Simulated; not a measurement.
# An interface of BeTe on ZnSe

Aim: for ZnSe, strain BeTe to the base's plane, then build the interface, and read its line-up and energy.

The COD entry's cell or inner coordinates are ideal or old and differ from later refinements, so a difference from it is no clean test against experiment.

Computed with an electronic-structure code (DFT PBE, scalar-relativistic, plane waves, PAW, unless a step's input says otherwise).

2 further runs of the same task are left out: 2 set aside as unsound or not needed.

### 1 The starting structure

Symmetry: F-43m, No. 216, cubic system. Conventional cell: a = 5.732 Å, b = 5.732 Å, c = 5.732 Å, α = 90.00°, β = 90.00°, γ = 90.00°. Zn (site symmetry -43m) has 4 Se at 2.48 Å in its first shell of neighbours. Se (site symmetry -43m) has 4 Zn at 2.48 Å in its first shell of neighbours.

Structure file:

```
Zn Se
1.0
     0.00000    2.86592    2.86592
     2.86592    0.00000    2.86592
     2.86592    2.86592    0.00000
Zn Se
1 1
Direct
  0.00000 0.00000 0.00000
  0.75000 0.75000 0.75000
```

This cell was relaxed beforehand with the same method: volume 23.54 Å³/atom, gap on the mesh 1.15 eV.

### 2 The film's bulk: BeTe

Relaxed beforehand at this level: -3536.7224 eV/atom, gap on the mesh 2.03 eV.

```yaml
crystal:
  lattice:
    - [0.00000, -2.83187, -2.83187]
    - [2.83187, 0.00000, -2.83187]
    - [2.83187, -2.83187, 0.00000]
  atoms:
    - { symbol: Be, position: [0.00000, 0.00000, 0.00000] }
    - { symbol: Te, position: [0.75000, 0.75000, 0.75000] }
```


### 3 BeTe strained to the base's plane

The (111) plane of BeTe is fitted to the (111) plane of ZnSe, a strain of +1.2 % along x and +1.2 % along y; the third vector and the atoms relax.

input.yaml reads:

```yaml
crystal:
  lattice:
    - [4.0530231314, 0.0, 0.0]
    - [-2.0265115657, 3.5100209939, 0.0]
    - [2.0265115657, -1.170006998, 3.2234077131]
  atoms:
    - { symbol: Be, position: [0.0, 0.0, 0.0] }
    - { symbol: Te, position: [0.75, 0.25, 0.75] }
basis:
  ecutwfc: 420
kpoints:
  mp_grid: { grid: [9, 9, 8] }
hamiltonian:
  xc: pbe
scf:
  occupations: { method: gaussian, width: 0.02 }
output:
  forces: true
  stress: true
  eigenvalues: true
relax:
  adjacent_minimum: "off"
  f_tol: 0.01
  max_steps: 50
  cell: { fix: [a, b, gamma], stress_tol: 0.1 }
```

Run with:

```console
$ dft run input.yaml --threads 1 --pin off --max-ram 2560MiB --backend cpu --events-out ev --progress --plain --runs-dir out
```

Output (excerpt; [...] marks lines left out):

```text
Warning: crystal.symmetry: narrowed to the stabiliser of the k-point mesh — unitary ops 6 → 2; excluded 4 operations that carry a point of the 9×9×8 mesh (shift [0, 0, 0]) off the mesh (the run samples exactly the mesh kpoints.mp_grid names, as under crystal.symmetry.detect: false, and [...]
Warning: RAYON_NUM_THREADS=1 ignored (pool sized by the plan → 1); use --threads N
[...]
Pseudopotentials: kind: paw
Pseudopotential: Be, paw, valence charge 2, recommended cutoff 420 eV (normal), Be.paw
Pseudopotential: Te, paw, valence charge 16, recommended cutoff 420 eV (normal), Te.paw
Functional definition: PBE
[...]
Crystal: 2 atoms, lattice volume = 45.857 Å³
Basis set: ecut = 420 eV, 899 PW (Γ), exchange–correlation on 60×60×54 points (8 copies of the dense FFT grid, shifted against one another)
Bands: 13, of which v1, the nominal top of the filled ones, is band 9 counted from 1 (8 counted from 0)
Symmetry: 2 space group operations
k-points: 185 of 648 (time reversal used)
[...]
SCF iter   1: F=—  HF=-7073.436948 eV  |F-HF|=—  |Δ(HF+E_count)|=         —  Δρ=5.91e-4  dr2=2.34e-4  ethr=1.77e-3  ⟨swp⟩=7.2  Hψ=16123  notcnv=0
[...]
relax step   1: F+E_penalty+E_count = -7073.43676028 eV  Δ(F+E_penalty+E_count) = +0.000e0 eV  max|allowed force component| = 1.347e-1 eV/Å  Δτ_max = 0.0000 Å  P = -0.465 GPa  Ω = 45.857 Å³  fix = [a, b, gamma]  reactions: a -1.499, b -1.499 GPa; gamma +0.866 GPa/rad  (8 SCF iters, dr2 [...]
relax step   3: F+E_penalty+E_count = -7073.43966456 eV  Δ(F+E_penalty+E_count) = -7.280e-5 eV  max|allowed force component| = 4.077e-3 eV/Å  Δτ_max = 0.0000 Å  P = -1.041 GPa  Ω = 46.306 Å³  energy of the carried Pulay correction = -6.651e-5 eV  fix = [a, b, gamma]  reactions: a -1.558, [...]
relax step   4: F+E_penalty+E_count = -7073.43973587 eV  Δ(F+E_penalty+E_count) = -7.132e-5 eV  max|allowed force component| = 4.041e-3 eV/Å  Δτ_max = 0.0000 Å  P = -1.040 GPa  Ω = 46.306 Å³  fix = [a, b, gamma]  reactions: a -1.558, b -1.558 GPa; gamma +0.899 GPa/rad  stress off target [...]
SCF converged after 5 iterations
Free energy (F): -7073.439736 eV
[...]
E sigma→0 (E₀):  -7073.439736 eV
Fermi energy:    8.017539 eV
[...]
--- Forces (eV/Å), atoms counted from 1 ---
  atom   1  Be    -0.00008118     0.00004687     0.00404152
  atom   2  Te     0.00008129    -0.00004693    -0.00404132
[...]
--- Stress (GPa, compression-positive) ---
       -1.558292       0.000594       0.000229
        0.000594      -1.557606      -0.000132
        0.000228      -0.000132      -0.003569
  P = ⅓ Tr σ = -1.0398 GPa (-10.398 kbar)
--- Band table (eV; the first three rows and the last of 185) ---
  k-point 0: bands = ["-29.2265", "-29.2264", "-29.2243", "-29.2146", "-29.2146", "-5.1332", "6.8935", "6.8935", "7.0088", "10.4204", "10.5366", "10.5373", "10.7674"]
[...]
--- Relaxed structure (3 steps of the walk, 3 accepted, 1 SCFs on fresh bases) ---
  F+E_penalty+E_count = -7073.43973587 eV   max|allowed force component| = 4.041e-3 eV/Å   (the final SCF, on the basis selected at the relaxed cell)
  cell:  # Å, volume = 46.3060 Å³
    - [4.05302312652631, 2.807706782535745e-9, 0.00019854584364141444]
    - [-2.026511560831609, 3.51002099110147, -0.00019854582549305914]
    - [2.0266694678440103, -1.1700981628349658, 3.255111360048008]
  atoms:
    - { symbol: Be, position: [0.0006394336546367732, -0.0006394336546367731, -0.0019219193946939976] }
    - { symbol: Te, position: [0.7493605663453634, 0.2506394336546367, 0.7519219193946939] }
```

Wall time 42 s (1 thread of Intel Xeon at 2.70GHz, shared host); peak memory 0.47 GiB.

Step by step:

```
step  E - E(step 1) (eV/cell)  largest force component (eV/Å)  pressure (GPa)  volume (Å³)
   1                   0.0000                          0.1347           -0.47        45.86
   2                  -0.0028                          0.0126           -1.13        46.39
   3                  -0.0029                          0.0041           -1.04        46.31
   4                  -0.0030                          0.0040           -1.04        46.31
```

Step 1 is the start. Step 4 repeats the geometry before it on a plane-wave basis chosen anew for that cell, so its energy need not be comparable with the rows above.

Lengths and angles in the start's conventional setting:

|  | before | after | change |
| --- | --- | --- | --- |
| a (Å) | 4.053 | 4.053 | 0.0 % |
| b (Å) | 4.053 | 4.053 | 0.0 % |
| c (Å) | 9.670 | 9.765 | +1.0 % |
| volume (Å³/atom) | 22.93 | 23.15 | +1.0 % |
| shortest distance (Å) | 2.418 | 2.454 | +1.5 % |
| space group (0.01 Å) | R3m | R3m | same |

The pressure that remains comes from the held plane.

### 4 Band edges of the strained film

input.yaml reads:

```yaml
crystal:
  lattice:
    - [4.0530231265, 2.8e-09, 0.0001985458]
    - [-2.0265115608, 3.5100209911, -0.0001985458]
    - [2.0266694678, -1.1700981628, 3.25511136]
  atoms:
    - { symbol: Be, position: [0.0006394337, -0.0006394337, -0.0019219194] }
    - { symbol: Te, position: [0.7493605663, 0.2506394337, 0.7519219194] }
basis:
  ecutwfc: 420
kpoints:
  mp_grid: { grid: [9, 9, 8] }
  band_path: { path: [VBM, CBM], npoints: 2 }
hamiltonian:
  xc: pbe
scf:
  occupations: { method: gaussian, width: 0.02 }
output:
  forces: true
  stress: true
  eigenvalues: true
```

Run with:

```console
$ dft run input.yaml --threads 1 --pin off --max-ram 2560MiB --backend cpu --events-out ev --progress --plain --runs-dir out
```

Output (excerpt; [...] marks lines left out):

```text
Warning: RAYON_NUM_THREADS=1 ignored (pool sized by the plan → 1); use --threads N
[...]
[... 4 set-up lines as earlier in the session ...]
[...]
Crystal: 2 atoms, lattice volume = 46.306 Å³
Basis set: ecut = 420 eV, 917 PW (Γ), exchange–correlation on 60×60×54 points (8 copies of the dense FFT grid, shifted against one another)
Bands: 13, of which v1, the nominal top of the filled ones, is band 9 counted from 1 (8 counted from 0)
[... 1 set-up line as earlier in the session ...]
Space group: Cm (ITA 8), of the structure as read, at distance tolerance 3.6e-5 Å
k-points: 185 of 648 (time reversal used)
[...]
SCF iter   1: F=—  HF=-7073.439939 eV  |F-HF|=—  |Δ(HF+E_count)|=         —  Δρ=6.03e-4  dr2=2.56e-4  ethr=1.77e-3  ⟨swp⟩=7.2  Hψ=16111  notcnv=0
[...]
NSCF: frozen V_eff on 68 k-points
NSCF: frozen V_eff on 68 k-points
NSCF: frozen V_eff on 68 k-points
NSCF: frozen V_eff on 55 k-points
NSCF: frozen V_eff on 21 k-points
NSCF: frozen V_eff on 17 k-points
NSCF: frozen V_eff on 17 k-points
NSCF: frozen V_eff on 17 k-points
NSCF: frozen V_eff on 17 k-points
NSCF: frozen V_eff on 3 k-points
SCF converged after 8 iterations
Free energy (F): -7073.439736 eV
[...]
E sigma→0 (E₀):  -7073.439736 eV
Fermi energy:    8.017528 eV
[...]
--- Forces (eV/Å), atoms counted from 1 ---
  atom   1  Be    -0.00008112     0.00004684     0.00404108
  atom   2  Te     0.00008120    -0.00004688    -0.00403898
[...]
--- Stress (GPa, compression-positive) ---
       -1.558053       0.000594       0.000228
        0.000594      -1.557368      -0.000132
        0.000228      -0.000131      -0.003335
  P = ⅓ Tr σ = -1.0396 GPa (-10.396 kbar)
--- Band table (eV; the first three rows and the last of 185) ---
  k-point 0: bands = ["-29.2266", "-29.2266", "-29.2245", "-29.2148", "-29.2148", "-5.1332", "6.8935", "6.8935", "7.0088", "10.4204", "10.5366", "10.5373", "10.7674"]
[...]
```

Run time: 18 s. Hardware: 1 thread of Intel Xeon at 2.70GHz, shared host; peak memory 0.44 GiB.

### 5 The interface cell

6 atoms of BeTe (111) lie on 6 atoms of ZnSe (111), repeated as a superlattice. The planes that meet are Zn and Te at one interface, Se and Be at the other. The film continues the base's lattice.

The stack as built. Its planes from the bottom up:

| plane | atoms per cell | height over the lowest (Å) |
| --- | --- | --- |
| 1 | Se | 0.00 |
| 2 | Zn | 0.83 |
| 3 | Se | 3.31 |
| 4 | Zn | 4.14 |
| 5 | Se | 6.62 |
| 6 | Zn | 7.45 |
| 7 | Te | 9.91 |
| 8 | Be | 10.71 |
| 9 | Te | 13.17 |
| 10 | Be | 13.97 |
| 11 | Te | 16.42 |
| 12 | Be | 17.22 |

(Continued in part 2 of 2.)
